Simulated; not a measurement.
# ZrNH2 (quartet): B3LYP, wB97X-V, wB97M-V, B2PLYP over vertical spin and charge gaps and displaced geometries, def2-SVP

How well do these functionals follow the top wave-function level for ZrNH2 (quartet) over vertical spin and charge gaps and displaced geometries?

Computed with an electronic-structure code, Gaussian basis. Level: def2-SVP, all electrons in the functionals, frozen cores in the correlation of double hybrids and RPA.

The runs, in order: B3LYP, wB97X-V, wB97M-V, B2PLYP, at charge 0, quartet; charge 0, doublet; charge 0, sextet; charge 1, triplet; charge 1, quintet; displaced geometry v1; displaced geometry v2 (not every functional at every point).

27 further runs of the same task are left out: 10 for a known fault of the program, 9 that didn't finish, 8 set aside as unsound or not needed. Runs told in other sessions of the task aren't counted.

**1. The system**

The geometry is a PBE0/def2-TZVP stationary point (not a proven minimum). No spin-orbit coupling is included. Elements past krypton take def2 core potentials.

4 atoms, charge 0, spin multiplicity 4.

Atoms are counted from 1 here; the program's logs count them from 0.

Bond lengths: Zr1–N2 2.019 Å, N2–H3 1.014 Å, N2–H4 1.014 Å. Angles: Zr1–N2–H3 125.6°, Zr1–N2–H4 125.6°, H3–N2–H4 108.4°.

As a file:

```
Zr   -0.0014    0.0000    0.3127
N     0.0152    0.0000   -1.7061
H    -0.0440   -0.8226   -2.2963
H    -0.0440    0.8226   -2.2963
```

No dispersion term is added; wB97X-V, wB97M-V hold VV10 nonlocal correlation. B3LYP takes the VWN-RPA correlation.

The geometry shown and the zero of energy belong to the point charge 0, quartet. The yardstick, UCCSD(T), and other wave-function levels (R restricted, U unrestricted, valence and pair active spaces) come from earlier runs.

**2. B3LYP, charge 0, quartet**

File in.yaml:

```yaml
crystal:
  periodic: [false, false, false]
  atoms:
    - {symbol: Zr, position_ang: [-0.001367, 0.000000, 0.312699]}
    - {symbol: N, position_ang: [0.015231, 0.000000, -1.706085]}
    - {symbol: H, position_ang: [-0.043974, -0.822604, -2.296305]}
    - {symbol: H, position_ang: [-0.043974, 0.822604, -2.296305]}
basis:
  gaussian: {orbitals: def2-SVP}
magnetization: {spin_polarized: true, initial_magnetization: 3}
hamiltonian: {xc: {name: B3LYP}}
```

On the command line:

```bash
$ dft run in.yaml --threads 1 --pin off --events-out ev --progress --plain --max-ram 2393MiB
```

Standard output (excerpt; [...] marks lines left out):

```text
Functional definition: B3LYP
  name "B3LYP"
  cite "Stephens, Devlin, Chabalowski & Frisch, J. Phys. Chem. 98, 11623 (1994) doi:10.1021/j100096a001"
  cite "Becke, Phys. Rev. A 38, 3098 (1988) doi:10.1103/PhysRevA.38.3098"
  cite "Lee, Yang & Parr, Phys. Rev. B 37, 785 (1988) doi:10.1103/PhysRevB.37.785"
  cite "Vosko, Wilk & Nusair, Can. J. Phys. 58, 1200 (1980) doi:10.1139/p80-159"
[...]
578 factors; integrals over basis functions are off by at most 8.9e-4 eV
[...]
mean field -2799.45695849 eV, -102.8781456845 hartree, gradient 2.5e-6 eV, S^2 3.753713; 4 other end points of the search recorded, 0 dependent functions left out
reference -2799.45716380 eV, -102.8781532293 hartree; 12, 9 occupied and 43, 46 virtual orbitals, 578 factors
Total energy: -2799.45716380 eV, -102.8781532293 hartree
```

Run time: 8 s. Hardware: 1 thread of Intel Xeon Platinum 8488C, shared host.

From the report: ⟨S²⟩ of the determinant 3.754 (pure quartet: 3.75).

**3. B3LYP, charge 0, doublet**

in.yaml: that of step 2 with these lines changed.

```diff
@@ -9,3 +9,3 @@
   gaussian: {orbitals: def2-SVP}
-magnetization: {spin_polarized: true, initial_magnetization: 3}
+magnetization: {spin_polarized: true, initial_magnetization: 1}
 hamiltonian: {xc: {name: B3LYP}}
```

Same command.

Standard output (excerpt; [...] marks lines left out):

```text
Functional definition: B3LYP
  name "B3LYP"
  cite "Stephens, Devlin, Chabalowski & Frisch, J. Phys. Chem. 98, 11623 (1994) doi:10.1021/j100096a001"
  cite "Becke, Phys. Rev. A 38, 3098 (1988) doi:10.1103/PhysRevA.38.3098"
  cite "Lee, Yang & Parr, Phys. Rev. B 37, 785 (1988) doi:10.1103/PhysRevB.37.785"
  cite "Vosko, Wilk & Nusair, Can. J. Phys. 58, 1200 (1980) doi:10.1139/p80-159"
[...]
610 factors; their error is unknown
[...]
mean field -2799.72080725 eV, -102.8878419474 hartree, gradient 3.7e-6 eV, S^2 0.824388; 4 other end points of the search recorded, 0 dependent functions left out
reference -2799.72100168 eV, -102.8878490928 hartree; 11, 10 occupied and 44, 45 virtual orbitals, 610 factors
Total energy: -2799.72100168 eV, -102.8878490928 hartree
```

It took 8.5 s on 1 thread of Intel Xeon Platinum 8488C, shared host.

From the report: ⟨S²⟩ of the determinant 0.824 (pure doublet: 0.75).

From charge 0, quartet: -25.5 kJ/mol.

**4. B3LYP, charge 0, sextet**

in.yaml: that of step 3 with these lines changed.

```diff
@@ -9,3 +9,3 @@
   gaussian: {orbitals: def2-SVP}
-magnetization: {spin_polarized: true, initial_magnetization: 1}
+magnetization: {spin_polarized: true, initial_magnetization: 5}
 hamiltonian: {xc: {name: B3LYP}}
```

Same command.

Standard output (excerpt; [...] marks lines left out):

```text
Functional definition: B3LYP
  name "B3LYP"
  cite "Stephens, Devlin, Chabalowski & Frisch, J. Phys. Chem. 98, 11623 (1994) doi:10.1021/j100096a001"
  cite "Becke, Phys. Rev. A 38, 3098 (1988) doi:10.1103/PhysRevA.38.3098"
  cite "Lee, Yang & Parr, Phys. Rev. B 37, 785 (1988) doi:10.1103/PhysRevB.37.785"
  cite "Vosko, Wilk & Nusair, Can. J. Phys. 58, 1200 (1980) doi:10.1139/p80-159"
[...]
578 factors; integrals over basis functions are off by at most 8.9e-4 eV
[...]
mean field -2794.96025933 eV, -102.7128950384 hartree, gradient 7.0e-6 eV, S^2 8.752355; 10 other end points of the search recorded, 0 dependent functions left out
reference -2794.96047717 eV, -102.7129030437 hartree; 13, 8 occupied and 42, 47 virtual orbitals, 578 factors
Total energy: -2794.96047717 eV, -102.7129030437 hartree
```

It took 16 s on 1 thread of Intel Xeon Platinum 8488C, shared host.

From the report: ⟨S²⟩ of the determinant 8.752 (pure sextet: 8.75).

From charge 0, quartet: +433.9 kJ/mol.

**5. B3LYP, charge 1, triplet**

in.yaml: that of step 4 with these lines changed.

```diff
@@ -9,3 +9,4 @@
   gaussian: {orbitals: def2-SVP}
-magnetization: {spin_polarized: true, initial_magnetization: 5}
+total_charge: 1
+magnetization: {spin_polarized: true, initial_magnetization: 2}
 hamiltonian: {xc: {name: B3LYP}}
```

Same command.

Standard output (excerpt; [...] marks lines left out):

```text
Functional definition: B3LYP
  name "B3LYP"
  cite "Stephens, Devlin, Chabalowski & Frisch, J. Phys. Chem. 98, 11623 (1994) doi:10.1021/j100096a001"
  cite "Becke, Phys. Rev. A 38, 3098 (1988) doi:10.1103/PhysRevA.38.3098"
  cite "Lee, Yang & Parr, Phys. Rev. B 37, 785 (1988) doi:10.1103/PhysRevB.37.785"
  cite "Vosko, Wilk & Nusair, Can. J. Phys. 58, 1200 (1980) doi:10.1139/p80-159"
[...]
610 factors; their error is unknown
[...]
mean field -2793.65708105 eV, -102.6650041199 hartree, gradient 6.7e-6 eV, S^2 2.005963; 4 other end points of the search recorded, 0 dependent functions left out
reference -2793.65729249 eV, -102.6650118900 hartree; 11, 9 occupied and 44, 46 virtual orbitals, 610 factors
Total energy: -2793.65729249 eV, -102.6650118900 hartree
```

Wall time 10 s (1 thread of Intel Xeon Platinum 8488C, shared host).

From the report: ⟨S²⟩ of the determinant 2.006 (pure triplet: 2.00).

From charge 0, quartet: +559.6 kJ/mol.

**6. B3LYP, charge 1, quintet**

in.yaml: that of step 5 with these lines changed.

```diff
@@ -10,3 +10,3 @@
 total_charge: 1
-magnetization: {spin_polarized: true, initial_magnetization: 2}
+magnetization: {spin_polarized: true, initial_magnetization: 4}
 hamiltonian: {xc: {name: B3LYP}}
```

Same command.

Standard output (excerpt; [...] marks lines left out):

```text
Functional definition: B3LYP
  name "B3LYP"
  cite "Stephens, Devlin, Chabalowski & Frisch, J. Phys. Chem. 98, 11623 (1994) doi:10.1021/j100096a001"
  cite "Becke, Phys. Rev. A 38, 3098 (1988) doi:10.1103/PhysRevA.38.3098"
  cite "Lee, Yang & Parr, Phys. Rev. B 37, 785 (1988) doi:10.1103/PhysRevB.37.785"
  cite "Vosko, Wilk & Nusair, Can. J. Phys. 58, 1200 (1980) doi:10.1139/p80-159"
[...]
610 factors; their error is unknown
[...]
mean field -2790.34533840 eV, -102.5432998223 hartree, gradient 5.1e-6 eV, S^2 6.002565; 5 other end points of the search recorded, 0 dependent functions left out
reference -2790.34556113 eV, -102.5433080076 hartree; 12, 8 occupied and 43, 47 virtual orbitals, 610 factors
Total energy: -2790.34556113 eV, -102.5433080076 hartree
```

Run time: 34 s. Hardware: 1 thread of Intel Xeon Platinum 8488C, shared host.

From the report: ⟨S²⟩ of the determinant 6.003 (pure quintet: 6.00).

From charge 0, quartet: +879.1 kJ/mol.

**7. B3LYP, displaced geometry v1**

File in.yaml:

```yaml
crystal:
  periodic: [false, false, false]
  atoms:
    - {symbol: Zr, position_ang: [-0.001178, 0.001887, 0.314887]}
    - {symbol: N, position_ang: [0.014587, -0.014255, -1.715051]}
    - {symbol: H, position_ang: [0.003346, -0.777549, -2.347884]}
    - {symbol: H, position_ang: [-0.099431, 0.804844, -2.318081]}
basis:
  gaussian: {orbitals: def2-SVP}
magnetization: {spin_polarized: true, initial_magnetization: 3}
hamiltonian: {xc: {name: B3LYP}}
```

Launched as before.

Standard output (excerpt; [...] marks lines left out):

```text
Functional definition: B3LYP
  name "B3LYP"
  cite "Stephens, Devlin, Chabalowski & Frisch, J. Phys. Chem. 98, 11623 (1994) doi:10.1021/j100096a001"
  cite "Becke, Phys. Rev. A 38, 3098 (1988) doi:10.1103/PhysRevA.38.3098"
  cite "Lee, Yang & Parr, Phys. Rev. B 37, 785 (1988) doi:10.1103/PhysRevB.37.785"
  cite "Vosko, Wilk & Nusair, Can. J. Phys. 58, 1200 (1980) doi:10.1139/p80-159"
[...]
577 factors; integrals over basis functions are off by at most 1.0e-3 eV
[...]
mean field -2799.42595971 eV, -102.8770065003 hartree, gradient 6.7e-6 eV, S^2 3.753802; 6 other end points of the search recorded, 0 dependent functions left out
reference -2799.42616508 eV, -102.8770140475 hartree; 12, 9 occupied and 43, 46 virtual orbitals, 577 factors
Total energy: -2799.42616508 eV, -102.8770140475 hartree
```

Run time: 17 s. Hardware: 1 thread of Intel Xeon Platinum 8488C, shared host.

From the report: ⟨S²⟩ of the determinant 3.754 (pure quartet: 3.75).

From charge 0, quartet: +3.0 kJ/mol.

**8. B3LYP, displaced geometry v2**

File in.yaml:

```yaml
crystal:
  periodic: [false, false, false]
  atoms:
    - {symbol: Zr, position_ang: [0.021044, -0.000122, 0.310950]}
    - {symbol: N, position_ang: [-0.127232, 0.008252, -1.696240]}
    - {symbol: H, position_ang: [-0.109817, -0.846776, -2.294641]}
    - {symbol: H, position_ang: [-0.026708, 0.743162, -2.276427]}
basis:
  gaussian: {orbitals: def2-SVP}
magnetization: {spin_polarized: true, initial_magnetization: 3}
hamiltonian: {xc: {name: B3LYP}}
```

Same command.

Standard output (excerpt; [...] marks lines left out):

```text
Functional definition: B3LYP
  name "B3LYP"
  cite "Stephens, Devlin, Chabalowski & Frisch, J. Phys. Chem. 98, 11623 (1994) doi:10.1021/j100096a001"
  cite "Becke, Phys. Rev. A 38, 3098 (1988) doi:10.1103/PhysRevA.38.3098"
  cite "Lee, Yang & Parr, Phys. Rev. B 37, 785 (1988) doi:10.1103/PhysRevB.37.785"
  cite "Vosko, Wilk & Nusair, Can. J. Phys. 58, 1200 (1980) doi:10.1139/p80-159"
[...]
575 factors; integrals over basis functions are off by at most 1.3e-3 eV
[...]
mean field -2799.27710963 eV, -102.8715363609 hartree, gradient 8.3e-6 eV, S^2 3.753621; 6 other end points of the search recorded, 0 dependent functions left out
reference -2799.27731520 eV, -102.8715439154 hartree; 12, 9 occupied and 43, 46 virtual orbitals, 575 factors
Total energy: -2799.27731520 eV, -102.8715439154 hartree
```

Wall time 11 s (1 thread of Intel Xeon Platinum 8488C, shared host).

From the report: ⟨S²⟩ of the determinant 3.754 (pure quartet: 3.75).

From charge 0, quartet: +17.4 kJ/mol.

**9. wB97X-V, charge 0, quartet**

File in.yaml:

```yaml
crystal:
  periodic: [false, false, false]
  atoms:
    - {symbol: Zr, position_ang: [-0.001367, 0.000000, 0.312699]}
    - {symbol: N, position_ang: [0.015231, 0.000000, -1.706085]}
    - {symbol: H, position_ang: [-0.043974, -0.822604, -2.296305]}
    - {symbol: H, position_ang: [-0.043974, 0.822604, -2.296305]}
basis:
  gaussian: {orbitals: def2-SVP}
magnetization: {spin_polarized: true, initial_magnetization: 3}
hamiltonian: {xc: {name: wB97X-V}}
```

Same command.

Standard output (excerpt; [...] marks lines left out):

```text
Functional definition: wB97X-V
  name "wB97X-V"
  cite "Mardirossian & Head-Gordon, Phys. Chem. Chem. Phys. 16, 9904 (2014) doi:10.1039/C3CP54374A"
  cite "Becke, J. Chem. Phys. 107, 8554 (1997) doi:10.1063/1.475007"
  cite "Vydrov & Van Voorhis, J. Chem. Phys. 133, 244103 (2010) doi:10.1063/1.3521275"
[...]
      + integral(e_c_pw_opposite_spin*poly(b97_u_opposite, cos0, cos1)) + vv10(b, c)
578 factors; integrals over basis functions are off by at most 8.9e-4 eV
158 factors; integrals over basis functions are off by at most 6.4e-5 eV
[...]
mean field -2797.18697364 eV, -102.7947252798 hartree, gradient 8.0e-6 eV, S^2 3.753440; 4 other end points of the search recorded, 0 dependent functions left out
reference -2797.18697471 eV, -102.7947253192 hartree; 12, 9 occupied and 43, 46 virtual orbitals, 578 factors
Total energy: -2797.18697471 eV, -102.7947253192 hartree
```

It took 68 s on 1 thread of Intel Xeon Platinum 8488C, shared host; peak memory 0.27 GiB.

From the report: ⟨S²⟩ of the determinant 3.753 (pure quartet: 3.75).

**10. wB97X-V, charge 0, sextet**

in.yaml: that of step 9 with these lines changed.

```diff
@@ -9,3 +9,3 @@
   gaussian: {orbitals: def2-SVP}
-magnetization: {spin_polarized: true, initial_magnetization: 3}
+magnetization: {spin_polarized: true, initial_magnetization: 5}
 hamiltonian: {xc: {name: wB97X-V}}
```

The command is unchanged.

Standard output (excerpt; [...] marks lines left out):

```text
Functional definition: wB97X-V
  name "wB97X-V"
  cite "Mardirossian & Head-Gordon, Phys. Chem. Chem. Phys. 16, 9904 (2014) doi:10.1039/C3CP54374A"
  cite "Becke, J. Chem. Phys. 107, 8554 (1997) doi:10.1063/1.475007"
  cite "Vydrov & Van Voorhis, J. Chem. Phys. 133, 244103 (2010) doi:10.1063/1.3521275"
[...]
      + integral(e_c_pw_opposite_spin*poly(b97_u_opposite, cos0, cos1)) + vv10(b, c)
578 factors; integrals over basis functions are off by at most 8.9e-4 eV
158 factors; integrals over basis functions are off by at most 6.4e-5 eV
[...]
mean field -2792.45768523 eV, -102.6209271365 hartree, gradient 5.9e-6 eV, S^2 8.753062; 4 other end points of the search recorded, 0 dependent functions left out
reference -2792.45768892 eV, -102.6209272719 hartree; 13, 8 occupied and 42, 47 virtual orbitals, 578 factors
Total energy: -2792.45768892 eV, -102.6209272719 hartree
```

Wall time 36 s (1 thread of Intel Xeon Platinum 8488C, shared host); peak memory 0.26 GiB.

From the report: ⟨S²⟩ of the determinant 8.753 (pure sextet: 8.75).

From charge 0, quartet: +456.3 kJ/mol.

**11. wB97X-V, charge 1, triplet**

in.yaml: that of step 10 with these lines changed.

```diff
@@ -9,3 +9,4 @@
   gaussian: {orbitals: def2-SVP}
-magnetization: {spin_polarized: true, initial_magnetization: 5}
+total_charge: 1
+magnetization: {spin_polarized: true, initial_magnetization: 2}
 hamiltonian: {xc: {name: wB97X-V}}
```

Same command.

Standard output (excerpt; [...] marks lines left out):

```text
Functional definition: wB97X-V
  name "wB97X-V"
  cite "Mardirossian & Head-Gordon, Phys. Chem. Chem. Phys. 16, 9904 (2014) doi:10.1039/C3CP54374A"
  cite "Becke, J. Chem. Phys. 107, 8554 (1997) doi:10.1063/1.475007"
  cite "Vydrov & Van Voorhis, J. Chem. Phys. 133, 244103 (2010) doi:10.1063/1.3521275"
[...]
      + integral(e_c_pw_opposite_spin*poly(b97_u_opposite, cos0, cos1)) + vv10(b, c)
610 factors; their error is unknown
158 factors; integrals over basis functions are off by at most 6.4e-5 eV
[...]
mean field -2791.58031484 eV, -102.5886843693 hartree, gradient 8.2e-6 eV, S^2 2.004250; 4 other end points of the search recorded, 0 dependent functions left out
reference -2791.58031367 eV, -102.5886843262 hartree; 11, 9 occupied and 44, 46 virtual orbitals, 610 factors
Total energy: -2791.58031367 eV, -102.5886843262 hartree
```

It took 49 s on 1 thread of Intel Xeon Platinum 8488C, shared host; peak memory 0.27 GiB.

From the report: ⟨S²⟩ of the determinant 2.004 (pure triplet: 2.00).

From charge 0, quartet: +541.0 kJ/mol.

(Continued in part 2 of 3.)
